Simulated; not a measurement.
# F: single points about a listed cell, part 2 of 2

A set of self-consistent runs on F under random distortions, swapped elements, distortions that keep the symmetry, other functionals, to map its energy surface near the listed cell.

DFT PBE, scalar-relativistic, plane waves, PAW. Earlier steps stand in the parts before.

## 6. Substitution of an element, cell strained: F → Br, first probe

What differs from the listed cell: Br takes all sites of F, and lengths are scaled by 1.663 as a first guess of the size; strain xx, yy, zz, yz, xz, xy = +4.6, +4.6, +4.6, +0.0, +0.0, +0.0 %.

File input.yaml:

```yaml
crystal:
  lattice:
    - [4.7828845263, -2.8523384084, 0.0]
    - [4.7828845263, 2.8523384084, 0.0]
    - [-2.6714758041, 0.0, 12.3833576309]
  atoms:
    - { symbol: Br, position: [0.0504, 0.0504, 0.0996] }
    - { symbol: Br, position: [0.9496, 0.9496, 0.9004] }
    - { symbol: Br, position: [0.505, 0.505, 0.6] }
    - { symbol: Br, position: [0.495, 0.495, 0.4] }
basis:
  ecutwfc: 420
kpoints:
  mp_grid: { grid: [4, 4, 2] }
hamiltonian:
  xc: pbe
scf:
  occupations: { method: gaussian, width: 0.1 }
output:
  forces: true
  stress: true
  eigenvalues: true
```

Output (excerpt; [...] marks lines left out):

```text
[...]
SCF converged after 6 iterations
Free energy (F): -11131.821085 eV
[...]
E sigma→0 (E₀):  -11131.821085 eV
Fermi energy:    -3.247333 eV
[...]
--- Forces (eV/Å), atoms counted from 1 ---
  atom   1  Br    -0.31487116     0.00000000    -1.79414941
  atom   2  Br     0.31487116    -0.00000000     1.79414941
  atom   3  Br     0.33193625     0.00000000    -1.84541236
  atom   4  Br    -0.33193625    -0.00000000     1.84541236
[...]
--- Stress (GPa, compression-positive) ---
       -0.192996       0.000000       0.019882
        0.000000      -0.060656       0.000000
        0.019882       0.000000      -4.496167
  P = ⅓ Tr σ = -1.5833 GPa (-15.833 kbar)
--- Band table (eV; the first three rows and the last of 14) ---
  k-point 0: bands = ["-18.1499", "-18.1092", "-16.3768", "-16.3539", "-7.3359", "-7.1889", "-5.2605", "-5.2328", "-5.2027", "-5.2004", "-3.9177", "-3.8882", "-3.8507", "-3.8284", "-2.6772", "-2.2745", "1.5455", "2.3434"]
[...]
```

Run time: 4.2 s. Hardware: 1 thread of an Arm CPU, shared host; peak memory 0.42 GiB.

## 7. One element swapped, cell strained: F → Br

Changes to input.yaml since step 6:

```diff
@@ -13,3 +13,3 @@
 kpoints:
-  mp_grid: { grid: [4, 4, 2] }
+  mp_grid: { grid: [6, 6, 4] }
 hamiltonian:
@@ -17,3 +17,3 @@
 scf:
-  occupations: { method: gaussian, width: 0.1 }
+  occupations: { method: gaussian, width: 0.02 }
 output:
```

Output (excerpt; [...] marks lines left out):

```text
Warning: RAYON_NUM_THREADS=1 ignored (pool sized by the plan → 1); use --threads N
[...]
Pseudopotentials: kind: paw
Pseudopotential: Br, paw, valence charge 7, recommended cutoff 420 eV (normal), Br.paw
Functional definition: PBE
[...]
Crystal: 4 atoms, lattice volume = 337.878 Å³
Basis set: ecut = 420 eV, 6631 PW (Γ), exchange–correlation on 80×80×180 points (8 copies of the dense FFT grid, shifted against one another)
Bands: 18, of which v1, the nominal top of the filled ones, is band 14 counted from 1 (13 counted from 0)
Symmetry: 4 space group operations
Space group: C2/m (ITA 12), of the structure as read, at distance tolerance 7.0e-5 Å
k-points: 47 of 144
[...]
SCF iter   1: F=—  HF=-11131.818280 eV  |F-HF|=—  |Δ(HF+E_count)|=         —  Δρ=7.26e-4  dr2=1.68e-3  ethr=1.77e-3  ⟨swp⟩=7.1  Hψ=4796  notcnv=0
[...]
SCF iter   6: F=-11131.821090 eV  HF=-11131.821090 eV  |F-HF|=2.23e-8  |Δ(HF+E_count)|=   1.14e-7  Δρ=1.68e-6  dr2=2.10e-8  ethr=3.57e-10  ⟨swp⟩=7.4  Hψ=4180  notcnv=0
[...]
SCF converged after 6 iterations
Free energy (F): -11131.821090 eV
[...]
E sigma→0 (E₀):  -11131.821090 eV
Fermi energy:    -3.252770 eV
[...]
--- Forces (eV/Å), atoms counted from 1 ---
  atom   1  Br    -0.31487680     0.00000000    -1.79416917
  atom   2  Br     0.31487680    -0.00000000     1.79416917
  atom   3  Br     0.33194147     0.00000000    -1.84541558
  atom   4  Br    -0.33194147    -0.00000000     1.84541558
[...]
--- Stress (GPa, compression-positive) ---
       -0.193004       0.000000       0.019883
        0.000000      -0.060672       0.000000
        0.019883       0.000000      -4.496134
  P = ⅓ Tr σ = -1.5833 GPa (-15.833 kbar)
--- Band table (eV; the first three rows and the last of 47) ---
  k-point 0: bands = ["-18.1500", "-18.1092", "-16.3768", "-16.3539", "-7.3359", "-7.1888", "-5.2605", "-5.2328", "-5.2027", "-5.2004", "-3.9177", "-3.8882", "-3.8507", "-3.8284", "-2.6772", "-2.2744", "1.5455", "2.3433"]
[...]
```

It took 13 s on 1 thread of an Arm CPU, shared host; peak memory 0.56 GiB.

## 8. A random distortion, cell strained

The change: strain xx, yy, zz, yz, xz, xy = +4.8, +3.3, +2.7, -0.2, +1.1, +2.0 %; atoms moved by 0.03 Å root mean square, at most 0.05 Å.

File input.yaml:

```yaml
crystal:
  lattice:
    - [2.8492275, -1.638546, 0.0335222]
    - [2.9148275, 1.748546, 0.0262078]
    - [-1.5324304229, -0.0465978446, 7.2957218718]
  atoms:
    - { symbol: F, position: [0.0386740805, 0.054722861, 0.0984356774] }
    - { symbol: F, position: [0.9481731984, 0.954136613, 0.9010783689] }
    - { symbol: F, position: [0.5216137634, 0.4969552268, 0.600667133] }
    - { symbol: F, position: [0.491540776, 0.4941871174, 0.3998188207] }
basis:
  ecutwfc: 420
kpoints:
  mp_grid: { grid: [10, 10, 4] }
hamiltonian:
  xc: pbe
scf:
  occupations: { method: gaussian, width: 0.02 }
output:
  forces: true
  stress: true
  eigenvalues: true
  populations: true
```

Output (excerpt; [...] marks lines left out):

```text
Warning: RAYON_NUM_THREADS=1 ignored (pool sized by the plan → 1); use --threads N
[...]
Pseudopotentials: kind: paw
Pseudopotential: F, paw, valence charge 7, recommended cutoff 420 eV (normal), F.paw
Functional definition: PBE
[...]
Crystal: 4 atoms, lattice volume = 71.347 Å³
Basis set: ecut = 420 eV, 1405 PW (Γ), exchange–correlation on 48×48×100 points (8 copies of the dense FFT grid, shifted against one another)
Bands: 18, of which v1, the nominal top of the filled ones, is band 14 counted from 1 (13 counted from 0)
Symmetry: 1 space group operations
Space group: P1 (ITA 1), of the structure as read, at distance tolerance 4.1e-5 Å
k-points: 204 of 400 (time reversal used)
[...]
SCF iter   1: F=—  HF=-3222.331587 eV  |F-HF|=—  |Δ(HF+E_count)|=         —  Δρ=2.32e-3  dr2=1.86e-3  ethr=1.77e-3  ⟨swp⟩=4.2  Hψ=15043  notcnv=0
[...]
Free energy (F): -3222.335744 eV
[...]
E sigma→0 (E₀):  -3222.335744 eV
Fermi energy:    -3.323740 eV
[...]
--- Forces (eV/Å), atoms counted from 1 ---
  atom   1  F     -0.25048234    -0.01795110    -1.46043560
  atom   2  F      0.25051087     0.01670668     1.46084708
  atom   3  F      0.27017469     0.06718905    -1.81624286
  atom   4  F     -0.27019869    -0.06594831     1.81600377
[...]
--- Stress (GPa, compression-positive) ---
        0.059189      -0.094751       0.026763
       -0.094751       0.302974       0.181858
        0.026749       0.181860     -10.747444
  P = ⅓ Tr σ = -3.4618 GPa (-34.618 kbar)
--- Band table (eV; the first three rows and the last of 204) ---
  k-point 0: bands = ["-28.4340", "-28.1975", "-23.2455", "-22.9912", "-10.5227", "-9.8267", "-7.3473", "-7.2729", "-7.1672", "-7.1251", "-4.6249", "-4.5454", "-4.4686", "-4.3865", "-2.2609", "-1.3271", "4.6130", "6.7173"]
[...]
--- Löwdin populations: 4 sites ---
  site symbol       q [e]
     0      F      6.9861
     1      F      6.9861
     2      F      6.9890
     3      F      6.9891
  spilling = 0.001773 (of n_electrons = 28.000000)
```

Run time: 24 s. Hardware: 1 thread of an Arm CPU, shared host; peak memory 0.48 GiB.

Site by site:

| atom | Löwdin electrons |
| --- | --- |
| F1 | 6.99 |
| F2 | 6.99 |
| F3 | 6.99 |
| F4 | 6.99 |

## 9. A change within the space group

The change: strain xx, yy, zz, yz, xz, xy = +0.7, +1.2, -0.5, +0.0, +0.3, +0.0 %; atoms moved by 0.03 Å root mean square, at most 0.03 Å.

File input.yaml:

```yaml
crystal:
  lattice:
    - [2.7694425, -1.6601556, 0.00836]
    - [2.7694425, 1.6601556, 0.00836]
    - [-1.5252247299, 0.0, 7.0774720232]
  atoms:
    - { symbol: F, position: [0.0451384964, 0.0451384964, 0.0963891837] }
    - { symbol: F, position: [0.9548615036, 0.9548615036, 0.9036108163] }
    - { symbol: F, position: [0.5002250772, 0.5002250772, 0.5983495262] }
    - { symbol: F, position: [0.4997749228, 0.4997749228, 0.4016504738] }
basis:
  ecutwfc: 420
kpoints:
  mp_grid: { grid: [10, 10, 4] }
hamiltonian:
  xc: pbe
scf:
  occupations: { method: gaussian, width: 0.02 }
output:
  forces: true
  stress: true
  eigenvalues: true
```

Output (excerpt; [...] marks lines left out):

```text
Warning: RAYON_NUM_THREADS=1 ignored (pool sized by the plan → 1); use --threads N
[...]
Pseudopotentials: kind: paw
Pseudopotential: F, paw, valence charge 7, recommended cutoff 420 eV (normal), F.paw
Functional definition: PBE
[...]
Crystal: 4 atoms, lattice volume = 65.123 Å³
Basis set: ecut = 420 eV, 1309 PW (Γ), exchange–correlation on 48×48×100 points (8 copies of the dense FFT grid, shifted against one another)
Bands: 18, of which v1, the nominal top of the filled ones, is band 14 counted from 1 (13 counted from 0)
Symmetry: 4 space group operations
Space group: C2/m (ITA 12), of the structure as read, at distance tolerance 4.0e-5 Å
k-points: 117 of 400
[...]
SCF iter   1: F=—  HF=-3222.399631 eV  |F-HF|=—  |Δ(HF+E_count)|=         —  Δρ=2.93e-3  dr2=2.81e-3  ethr=1.77e-3  ⟨swp⟩=5.4  Hψ=9794  notcnv=0
[...]
SCF iter   6: F=-3222.401274 eV  HF=-3222.401274 eV  |F-HF|=4.41e-9  |Δ(HF+E_count)|=   1.13e-7  Δρ=5.75e-6  dr2=6.50e-9  ethr=3.07e-10  ⟨swp⟩=2.0  Hψ=6445  notcnv=0
[...]
SCF converged after 6 iterations
Free energy (F): -3222.401274 eV
[...]
E sigma→0 (E₀):  -3222.401274 eV
Fermi energy:    -2.178318 eV
[...]
--- Forces (eV/Å), atoms counted from 1 ---
  atom   1  F      0.21154265     0.00000000     1.30792016
  atom   2  F     -0.21154265    -0.00000000    -1.30792016
  atom   3  F      0.05831548    -0.00000000    -0.22985674
  atom   4  F     -0.05831548     0.00000000     0.22985674
[...]
--- Stress (GPa, compression-positive) ---
        0.790165       0.000000       0.807496
        0.000000       0.693421      -0.000000
        0.807489      -0.000000       4.281615
  P = ⅓ Tr σ = 1.9217 GPa (19.217 kbar)
--- Band table (eV; the first three rows and the last of 117) ---
  k-point 0: bands = ["-29.0184", "-28.3679", "-22.3742", "-21.9989", "-10.4249", "-9.5584", "-7.2312", "-7.1606", "-6.8634", "-6.8453", "-3.8394", "-3.7729", "-3.6257", "-3.5557", "-0.8010", "0.4690", "5.3733", "7.4142"]
[...]
```

Run time: 4.9 s. Hardware: 1 thread of an Arm CPU, shared host; peak memory 0.35 GiB.

## 10. Summary of results

This closing draws on all 2 parts.

| step | case | energy (meV/atom) | pressure (GPa) | largest force (eV/Å) | gap on the mesh (eV) |
| --- | --- | --- | --- | --- | --- |
| 2 | a change within the space group | +0.0 | 5.6 | 4.75 | 2.13 |
| 3 | another functional, on a distorted cell: PBEsol | n/a | -6.3 | 2.85 | 1.80 |
| 4 | a change within the space group | +210.6 | -9.9 | 3.64 | 0.59 |
| 5 | a random distortion, cell strained | +436.1 | -10.6 | 3.42 | 0.14 |
| 7 | one element swapped, cell strained: F → Br | n/a | -1.6 | 1.88 | 1.15 |
| 8 | a random distortion, cell strained | -61.6 | -3.5 | 1.84 | 2.13 |
| 9 | a change within the space group | -77.9 | 1.9 | 1.32 | 2.75 |

Energies are counted from step 2, with the smearing taken to zero. Other atoms or functionals have another zero of energy (n/a). 

**Reading.** Among the distorted cells of the listed formula and level the largest force, 4.75 eV/Å, comes in step 2, shared by 2 atoms. Among the distorted cells of the listed formula and level the gap runs from 0.14 eV to 2.75 eV.

The gaps are Kohn-Sham values of a semilocal functional, not quasiparticle or optical gaps. Such gaps usually fall short of the measured ones.
